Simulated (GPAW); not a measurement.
Runs of GPAW 26.7.0 on AlFe3B. The structure is cubic, space group Pm-3m (No. 221). Conventional cell: a = 3.822 Å, b = 3.822 Å, c = 3.822 Å, α = 90.00°, β = 90.00°, γ = 90.00°. Fe (site symmetry 4/mmm) has 2 B at 1.91 Å as nearest neighbours. Around Al (site symmetry m-3m) lie 12 Fe at 2.70 Å. Around B (site symmetry m-3m) lie 6 Fe at 1.91 Å. The cell comes from a database or a generator and needn't be the stable form of this composition.

```tsv
task	level	potentials or basis	U	cell	k mesh	band path	band points	optimizer	fmax	max steps	gap on the mesh (eV)	pressure (GPa)	moment (μB)	relaxed volume (Å³/atom)
band structure	PBEsol+U	PAW data sets generated in the run's folder for this functional, pw	Fe d U = 4 eV	as given	7 × 7 × 7	GXMGRX,MR	60	-	-	-	-	17.9	7.59	-
relaxation of cell and atoms	PBEsol+D3(BJ)+ATM	PAW data sets generated in the run's folder for this functional, pw	-	relaxed	6 × 6 × 6	-	-	BFGS	0.02 eV/Å	60	none	0.0	4.01	10.67
band structure	PBEsol+U	PAW data sets generated in the run's folder for this functional, pw	Fe d U = 1 eV	as given	7 × 7 × 7	GXMGRX,MR	60	-	-	-	-	-1.6	5.05	-
band structure	LDA	the program's PAW data sets (release 1.2.1) made for this functional, pw	-	as given	6 × 6 × 6	GXMGRX,MR	100	-	-	-	-	(d)	4.04	-
single point	PBEsol	PAW data sets generated in the run's folder for this functional, pw	-	as given	7 × 7 × 7	-	-	-	-	-	none	-5.6	4.12	-
band structure	PBEsol+U	PAW data sets generated in the run's folder for this functional, pw	Fe d U = 6 eV	as given	7 × 7 × 7	GXMGRX,MR	60	-	-	-	-	30.8	8.58	-
band structure	PBEsol+U	PAW data sets generated in the run's folder for this functional, pw	Fe d U = 3 eV	as given	7 × 7 × 7	GXMGRX,MR	60	-	-	-	-	(c)	6.72	-
band structure	PBEsol	PAW data sets generated in the run's folder for this functional, pw	-	as given	6 × 6 × 6	GXMGRX,MR	100	-	-	-	-	-5.6	4.12	-
band structure	PBEsol+U	PAW data sets generated in the run's folder for this functional, pw	Fe d U = 2 eV	as given	7 × 7 × 7	GXMGRX,MR	60	-	-	-	-	5.4	6.32	-
relaxation of cell and atoms	PBEsol+D4	PAW data sets generated in the run's folder for this functional, pw	-	relaxed	6 × 6 × 6	-	-	BFGS	0.02 eV/Å	60	none	0.0	(b)	(a)
relaxation of cell and atoms	PBEsol	PAW data sets generated in the run's folder for this functional, pw	-	relaxed	6 × 6 × 6	-	-	BFGS	0.02 eV/Å	60	none	0.2	4.06	10.85
```

Alike in all rows: spin collinear, ferromagnetic start; cutoff (eV) 800; smearing fermi-dirac 0.05 eV.

Problem. Estimate the missing entries.

Solution. (a) 10.70; (b) 4.02; (c) 9.0; (d) -13.0.

Caveats: the U is typed as a test and isn't derived for this compound (some runs); each step starts from the last one's moments, so a moment once lost doesn't come back (some runs); the real-space grid changes only in steps as the cell moves (some runs); pairwise dispersion overbinds metals, which lowers pressure and volume (some runs); the pressure on the cell as given is tens of GPa (some runs).

A k mesh can miss the band edges.

A gap of «none» marks a metal or a gap under the smearing width.

Not every run made on this cell is shown here.

Time and hardware: 11 timed runs behind this (inputs of 5 atoms) took 96 s to 6.9 min of wall time each (median 4.2 min), on one thread of various Arm Neoverse and Intel Xeon processors. Of these: PBEsol single point, 96 s; PBEsol cell relaxation, 3.8 min; PBEsol+U band structure (5 runs), 3.5 to 4.4 min each; PBEsol+D4 cell relaxation, 5 min; PBEsol band structure, 6.4 min; LDA band structure, 6.9 min. Each time covers all that its run computed. The hosts were shared with other jobs.
